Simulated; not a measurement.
# MnPt3: how settings move the results, part 2 of 4

The task, for MnPt3: sweep the length of the Broyden history.

DFT PBE, scalar-relativistic, plane waves, PAW. Earlier steps stand in the parts before.

### Step 4. Length of the Broyden history: 3

input.yaml

```yaml
crystal:
  lattice:
    - [3.897, 0.0, 0.0]
    - [0.0, 3.897, 0.0]
    - [0.0, 0.0, 3.897]
  atoms:
    - { symbol: Mn, position: [0.0, 0.0, 0.0], spin: 4.13 }
    - { symbol: Pt, position: [0.0, 0.5, 0.5], spin: 0.17 }
    - { symbol: Pt, position: [0.5, 0.0, 0.5], spin: 0.17 }
    - { symbol: Pt, position: [0.5, 0.5, 0.0], spin: 0.17 }
basis:
  ecutwfc: 420
kpoints:
  mp_grid: { grid: [12, 12, 12] }
hamiltonian:
  xc: pbe
scf:
  occupations: { method: gaussian, width: 0.1 }
  mixing: { ndim: 3, algorithm: broyden }
  max_iter: 120
  lower_state_search: "off"
  initial_density: { chi_scale: 0, normalization: atom }
output:
  forces: true
  stress: true
  eigenvalues: true
  populations: true
magnetization:
  spin_polarized: true
```

On the command line:

```sh
dft run input.yaml --threads 1 --pin off --max-ram 2560MiB --backend cpu --events-out ev --progress --plain --runs-dir out
```

The log of the run:

```text
Warning: RAYON_NUM_THREADS=1 ignored (pool sized by the plan → 1); use --threads N
Engine: dft, aarch64-unknown-linux-gnu
Pseudopotentials: kind: paw
Pseudopotential: Mn, paw, valence charge 15, recommended cutoff 420 eV (normal), Mn.paw
Pseudopotential: Pt, paw, valence charge 18, recommended cutoff 420 eV (normal), Pt.paw
Functional definition: PBE
  parameter kappa = 0.804
  parameter beta = 0.06672455060314922
  exchange = pbe_x(kappa = kappa, mu = beta*pi^2/3)
  correlation = pbe_c(beta = beta)
Crystal: 4 atoms, lattice volume = 59.182 Å³
Basis set: ecut = 420 eV, 1189 PW (Γ), exchange–correlation on 54×54×54 points (8 copies of the dense FFT grid, shifted against one another)
Bands: 45, of which v1, the nominal top of the filled ones, is band 35 counted from 1 (34 counted from 0)
Symmetry: 48 space group operations
Space group: Pm-3m (ITA 221), of the structure as read, at distance tolerance 3.9e-5 Å
Magnetic group: BNS 221.92 (UNI 1594), of the structure as read, at distance tolerance 3.9e-5 Å
k-points: 84 of 1728
Non-local potential: Mn, projectors of the file, l = 0: 3, l = 1: 2, l = 2: 3, l = 3: 1
Non-local potential: Pt, projectors of the file, l = 0: 3, l = 1: 2, l = 2: 2, l = 3: 1
PAW form: soft (Blöchl's): semilocal exchange-correlation on the pseudo side does not see the compensation charge
PAW one-centre angular grid: Mn, 590 points (default); XC on 64 Gauss nodes
PAW one-centre angular grid: Pt, 590 points (default); XC on 64 Gauss nodes
Initial density: superposition of atomic densities (neutral atoms: chi_scale 0, normalization atom)
Starting moments: Σ|m| = 4.64 μB on 4 of 4 sites
Initial wavefunctions: pseudopotential atomic-orbital guess
Functional: x = pbe(κ = 0.804, μ = 0.2195149727645171), c = pbe(β = 0.06672455060314922)
SCF iter   1: F=—  HF=-41472.295038 eV  |F-HF|=—  |Δ(HF+E_count)|=         —  Δρ=1.61e-1 (↑7.01e-2 ↓1.61e-1)  dr2=4.18e1  dr2_m=1.81e0  M=3.458 μB ∫|m|=3.502 μB  β_m=0.30  ethr=3.10e-3  ⟨swp⟩=5.4  Hψ=24245  notcnv=0  defer=113
preconditioner: auto → Kerker (q_TF=auto, 2.799 Å⁻¹)  [metal: Δε(μ)=0.008 eV  Ē_g=9.016 eV  σ=0.100 eV  W_gap=0.04  n_scr=26 (ndim 3)  ℏωp=29.4 eV  f_vac=0.000  D(μ)=4.14/eV (n_scr^D=32)]
spin=Collinear: Kerker preconditioning applied to the charge; magnetization (m = ρ↑ − ρ↓) channel mixes plain (no charge-response kernel on spin).
SCF iter   2: F=—  HF=-41470.290128 eV  |F-HF|=—  |Δ(HF+E_count)|=    2.00e0  Δρ=9.89e-2 (↑9.89e-2 ↓4.57e-2)  dr2=1.03e1  dr2_m=5.22e-1  M=3.469 μB ∫|m|=3.576 μB  β_m=0.30  ethr=3.10e-3  ⟨swp⟩=3.1  Hψ=14773  notcnv=0  defer=555  κ⁻¹=1.0e0(r=1)
SCF iter   3: F=—  HF=-41469.415388 eV  |F-HF|=—  |Δ(HF+E_count)|=   8.75e-1  Δρ=2.85e-2 (↑2.31e-2 ↓2.85e-2)  dr2=1.29e0  dr2_m=8.46e-2  M=4.154 μB ∫|m|=4.256 μB  β_m=0.30  ethr=3.10e-3  ⟨swp⟩=2.5  Hψ=13300  notcnv=0  defer=612  κ⁻¹=4.6e-3(r=2)
SCF iter   4: F=—  HF=-41469.172363 eV  |F-HF|=—  |Δ(HF+E_count)|=   2.43e-1  Δρ=1.87e-2 (↑1.87e-2 ↓1.48e-2)  dr2=5.96e-2  dr2_m=1.28e-1  M=4.190 μB ∫|m|=4.328 μB  β_m=0.30  ethr=1.87e-3  ⟨swp⟩=2.1  Hψ=11794  notcnv=0  defer=612  κ⁻¹=1.1e-4(r=3)
SCF iter   5: F=—  HF=-41469.209422 eV  |F-HF|=—  |Δ(HF+E_count)|=   3.71e-2  Δρ=1.40e-2 (↑9.83e-3 ↓1.40e-2)  dr2=2.69e-2  dr2_m=6.87e-2  M=4.181 μB ∫|m|=4.340 μB  β_m=0.30  ethr=8.63e-5  ⟨swp⟩=2.0  Hψ=10572  notcnv=0  defer=631  κ⁻¹=3.4e-4(r=3)
SCF iter   6: F=—  HF=-41469.231463 eV  |F-HF|=—  |Δ(HF+E_count)|=   2.20e-2  Δρ=1.04e-2 (↑7.43e-3 ↓1.04e-2)  dr2=8.57e-3  dr2_m=4.24e-2  M=4.188 μB ∫|m|=4.363 μB  β_m=0.30  ethr=3.90e-5  ⟨swp⟩=2.5  Hψ=12123  notcnv=0  defer=631  κ⁻¹=1.5e-2(r=3)
SCF iter   7: F=—  HF=-41469.241830 eV  |F-HF|=—  |Δ(HF+E_count)|=   1.04e-2  Δρ=7.36e-3 (↑7.36e-3 ↓7.07e-3)  dr2=2.48e-4  dr2_m=2.81e-2  M=4.200 μB ∫|m|=4.390 μB  β_m=0.30  ethr=1.24e-5  ⟨swp⟩=2.0  Hψ=10527  notcnv=0  defer=631  κ⁻¹=5.7e-4(r=3)
SCF iter   8: F=—  HF=-41469.248477 eV  |F-HF|=—  |Δ(HF+E_count)|=   6.65e-3  Δρ=5.75e-3 (↑5.75e-3 ↓5.43e-3)  dr2=1.76e-4  dr2_m=1.69e-2  M=4.205 μB ∫|m|=4.404 μB  β_m=1.20  ethr=3.59e-7  ⟨swp⟩=2.0  Hψ=11422  notcnv=0  defer=631
Mixer restart at iter 8: flushing history
spin-set hold released at iteration 8 (site moments contracting): the magnetisation degrees of freedom join the quasi-Newton model from the next iteration; the mixer history was flushed
SCF iter   9: F=—  HF=-41469.248237 eV  |F-HF|=—  |Δ(HF+E_count)|=   2.40e-4  Δρ=4.93e-4 (↑4.93e-4 ↓4.80e-4)  dr2=5.64e-4  dr2_m=4.26e-5  M=4.210 μB ∫|m|=4.441 μB  β_m=1.20  ethr=2.55e-7  ⟨swp⟩=2.6  Hψ=13956  notcnv=0  defer=631  κ⁻¹=1.0e0(r=1)
SCF iter  10: F=—  HF=-41469.252943 eV  |F-HF|=—  |Δ(HF+E_count)|=   4.71e-3  Δρ=5.73e-4 (↑5.73e-4 ↓2.96e-4)  dr2=1.67e-4  dr2_m=4.14e-5  M=4.213 μB ∫|m|=4.446 μB  β_m=1.20  ethr=2.55e-7  ⟨swp⟩=2.0  Hψ=11621  notcnv=0  defer=631  κ⁻¹=1.5e-2(r=2)
SCF iter  11: F=—  HF=-41469.255316 eV  |F-HF|=—  |Δ(HF+E_count)|=   2.37e-3  Δρ=3.67e-4 (↑3.67e-4 ↓2.45e-4)  dr2=1.01e-4  dr2_m=6.29e-6  M=4.215 μB ∫|m|=4.450 μB  β_m=1.20  ethr=2.41e-7  ⟨swp⟩=2.0  Hψ=11887  notcnv=0  defer=631  κ⁻¹=7.0e-4(r=3)
SCF iter  12: F=—  HF=-41469.257527 eV  |F-HF|=—  |Δ(HF+E_count)|=   2.21e-3  Δρ=1.14e-4 (↑1.08e-4 ↓1.14e-4)  dr2=2.55e-5  dr2_m=1.73e-6  M=4.218 μB ∫|m|=4.455 μB  β_m=1.20  ethr=1.47e-7  ⟨swp⟩=2.0  Hψ=12158  notcnv=0  defer=631  κ⁻¹=3.7e-2(r=3)
SCF iter  13: F=—  HF=-41469.257376 eV  |F-HF|=—  |Δ(HF+E_count)|=   1.50e-4  Δρ=8.67e-5 (↑8.67e-5 ↓5.61e-5)  dr2=6.33e-6  dr2_m=7.98e-7  M=4.219 μB ∫|m|=4.458 μB  β_m=1.20  ethr=3.70e-8  ⟨swp⟩=2.0  Hψ=12430  notcnv=0  defer=631  κ⁻¹=1.9e-2(r=3)
SCF iter  14: F=—  HF=-41469.257494 eV  |F-HF|=—  |Δ(HF+E_count)|=   1.18e-4  Δρ=4.32e-5 (↑4.32e-5 ↓3.03e-5)  dr2=1.02e-6  dr2_m=3.28e-7  M=4.218 μB ∫|m|=4.457 μB  β_m=1.20  ethr=9.17e-9  ⟨swp⟩=2.1  Hψ=12158  notcnv=0  defer=631  κ⁻¹=3.1e-2(r=3)
SCF iter  15: F=—  HF=-41469.257547 eV  |F-HF|=—  |Δ(HF+E_count)|=   5.33e-5  Δρ=1.90e-5 (↑1.90e-5 ↓1.12e-5)  dr2=2.53e-7  dr2_m=4.49e-8  M=4.217 μB ∫|m|=4.456 μB  β_m=1.20  ethr=1.47e-9  ⟨swp⟩=2.0  Hψ=12705  notcnv=0  defer=631  κ⁻¹=6.8e-3(r=3)
SCF iter  16: F=—  HF=-41469.257548 eV  |F-HF|=—  |Δ(HF+E_count)|=   1.20e-6  Δρ=1.04e-5 (↑1.04e-5 ↓8.82e-6)  dr2=7.05e-8  dr2_m=3.96e-9  M=4.217 μB ∫|m|=4.456 μB  β_m=1.20  ethr=1.45e-10  ⟨swp⟩=9.6  Hψ=32871  notcnv=0  κ⁻¹=1.5e-2(r=3)
SCF iter  17: F=—  HF=-41469.257548 eV  |F-HF|=—  |Δ(HF+E_count)|=   4.82e-8  Δρ=3.85e-6 (↑3.56e-6 ↓3.85e-6)  dr2=1.52e-8  dr2_m=1.32e-10  M=4.217 μB ∫|m|=4.456 μB  β_m=1.20  ethr=1.02e-10  ⟨swp⟩=4.8  Hψ=24648  notcnv=0  κ⁻¹=1.0e-2(r=3)
SCF iter  18: F=—  HF=-41469.257548 eV  |F-HF|=—  |Δ(HF+E_count)|=   1.61e-7  Δρ=3.70e-6 (↑3.70e-6 ↓2.17e-6)  dr2=8.44e-9  dr2_m=9.36e-10  M=4.217 μB ∫|m|=4.456 μB  β_m=1.20  ethr=2.20e-11  ⟨swp⟩=3.0  Hψ=19406  notcnv=0  κ⁻¹=3.7e-2(r=3)
SCF iter  19: F=—  HF=-41469.257548 eV  |F-HF|=—  |Δ(HF+E_count)|=   1.85e-7  Δρ=2.24e-6 (↑2.24e-6 ↓1.84e-6)  dr2=5.06e-9  dr2_m=9.46e-11  M=4.217 μB ∫|m|=4.456 μB  β_m=1.20  ethr=1.22e-11  ⟨swp⟩=3.0  Hψ=17937  notcnv=0  κ⁻¹=1.7e-2(r=3)
SCF iter  20: F=-41469.257548 eV  HF=-41469.257548 eV  |F-HF|=5.18e-9  |Δ(HF+E_count)|=   8.10e-8  Δρ=1.20e-6 (↑1.20e-6 ↓1.11e-6)  dr2=2.58e-9  dr2_m=1.75e-11  M=4.217 μB ∫|m|=4.456 μB  ethr=7.34e-12  ⟨swp⟩=3.2  Hψ=18722  notcnv=0
SCF 1 converged in 20 iterations: F = -41469.257548 eV  dr2 = 2.58e-9
this state was not tested for a lower state beside it, because the mixer in use, unlike msr1, does not test its closes by its own steps (another_mixer; see scf.mixing.algorithm and scf.lower_state_search)
SCF converged after 20 iterations
Magnetization: 4.2173 μB (36.6087 up, 32.3913 down)
Absolute magnetization: 4.4581 μB (∫|ρ↑−ρ↓|, with the PAW one-centre terms)
Spin contamination: 0.2172 ħ² per cell (⟨S²⟩ above its minimum at these occupations)
Per-site moments (μB) at R_I (Å): [(3.7562234977090103, 1.1366829895921402), (0.15195621707572496, 1.1366829895921402), (0.15195621707572518, 1.1366829895921402), (0.1519562170757253, 1.1366829895921402)]
Free energy (F): -41469.257548 eV
Harris-Foulkes:  -41469.257548 eV  (|F-HF|=5.18e-9)
Internal energy: -41469.242190 eV  (E = F + TS)
E sigma→0 (E₀):  -41469.249869 eV
Entropy (-TS):   -0.015359 eV (-3.840 meV/atom)
Fermi energy:    21.515545 eV
--- Per-component energies (eV) ---
  E_band       = -625.367352
  E_kinetic    = 2216.275726
  E_local      = -6247.934262  (includes V_loc(G=0)·N_el)
  E_nonlocal   = 845.110742
  E_hartree    = 2392.726480
  E_xc         = -899.738044
  E_vxc        = -1054.967642  (∫ρ·V_xc dr)
  E_paw        = -29665.351567  (= ΣΔE_a)
  E_vpaw       = -1169.304846  (= ΣTr[D̂ρ^β])
  E_aug_tail   = 0.000549  (compensation charges beyond the density's cutoff)
  E_ewald      = -10110.331814
  E_smearing   = -0.015359  (= −TS)
  E_closure    = -0.000000  (closes the sum)
  Σ components = -41469.257548   (vs F -41469.257548, Δ=0.00e0)
--- Forces (eV/Å), atoms counted from 1 ---
  atom   1  Mn    -0.00000000    -0.00000000    -0.00000000
  atom   2  Pt     0.00000000     0.00000000     0.00000000
  atom   3  Pt     0.00000000    -0.00000000    -0.00000000
  atom   4  Pt     0.00000000     0.00000000     0.00000000
  max |Σ_I F_I| component: 2.08e-28 eV/Å
--- Stress (GPa, compression-positive) ---
        5.262629      -0.000000       0.000000
        0.000000       5.262629       0.000000
        0.000000       0.000000       5.262629
  P = ⅓ Tr σ = 5.2626 GPa (52.626 kbar)
--- Band table (eV; the first three rows and the last of 168) ---
  k-point 0 ↑: bands = ["-76.9924", "-76.9559", "-76.9559", "-59.4851", "-31.3972", "-31.3972", "-31.3972", "-31.1567", "-31.1567", "-31.1567", "-31.0557", "-31.0557", "-31.0557", "-28.2226", "-28.2226", "-28.2226", "11.7391", "14.5173", "15.1332", "15.1332", "15.3372", "15.3372", "15.3372", "18.1633", "18.1633", "18.1633", "19.9055", "19.9055", "21.1204", "21.1204", "21.3266", "21.3266", "21.3266", "21.6143", "22.0845", "22.0845", "22.0845", "23.2885", "23.2885", "23.2885", "29.9351", "29.9351", "31.6789", "32.5551", "32.5551"]
  k-point 1 ↑: bands = ["-76.9918", "-76.9565", "-76.9559", "-59.4851", "-31.3939", "-31.3939", "-31.3916", "-31.1576", "-31.1576", "-31.1569", "-31.0616", "-31.0580", "-31.0580", "-28.2231", "-28.2227", "-28.2227", "11.8298", "14.5762", "15.1611", "15.2053", "15.3705", "15.3906", "15.3906", "18.1110", "18.2001", "18.2001", "19.8524", "19.9246", "21.0342", "21.0497", "21.0497", "21.0868", "21.3256", "21.5342", "21.7301", "21.7301", "22.0847", "22.8442", "23.8734", "23.8734", "29.8812", "30.1212", "31.7960", "32.6108", "32.6108"]
  k-point 2 ↑: bands = ["-76.9902", "-76.9581", "-76.9559", "-59.4851", "-31.3846", "-31.3846", "-31.3753", "-31.1605", "-31.1605", "-31.1575", "-31.0790", "-31.0644", "-31.0644", "-28.2245", "-28.2233", "-28.2233", "12.0976", "14.7440", "15.2364", "15.4150", "15.4679", "15.5501", "15.5501", "17.9617", "18.3082", "18.3082", "19.6973", "19.9805", "20.3292", "20.3292", "20.7911", "20.9654", "21.3226", "21.3226", "21.3230", "21.3245", "21.8184", "22.0853", "24.8857", "24.8857", "29.7317", "30.0358", "32.5259", "32.5259", "32.7764"]
  k-point 83 ↓: bands = ["-76.8632", "-76.8632", "-76.8632", "-55.3851", "-31.4136", "-31.2027", "-31.2027", "-31.2027", "-30.9792", "-30.9792", "-30.9085", "-30.9085", "-30.9085", "-24.2072", "-24.2072", "-24.2072", "14.8561", "14.8561", "14.8561", "15.0222", "17.7392", "17.7392", "17.7392", "18.7383", "18.7383", "18.7383", "19.5033", "19.5033", "21.1234", "21.1807", "21.1807", "21.1807", "21.7735", "21.7735", "21.7735", "23.4779", "23.4779", "23.4779", "23.8849", "23.8849", "27.4915", "27.4915", "27.4915", "29.8991", "36.3044"]
--- Löwdin populations: 4 sites ---
  site symbol       q [e]    m [muB]
     0     Mn     14.4647     3.8553
     1     Pt     17.9588     0.1430
     2     Pt     17.9588     0.1430
     3     Pt     17.9588     0.1430
  spilling = 0.009548 (of n_electrons = 69.000000)
```

Wall time 56 s (1 thread of Arm Neoverse V1, shared host); peak memory 0.54 GiB.

Result: -10367.3125 eV/atom at zero smearing, pressure 5.26 GPa and no gap on the mesh. Site moments in spheres: Mn +3.76, Pt +0.15 (×3) μB; cell moment 4.22 μB. The log warns that the state wasn't tested for a lower one.

[end of part 2 of 4]
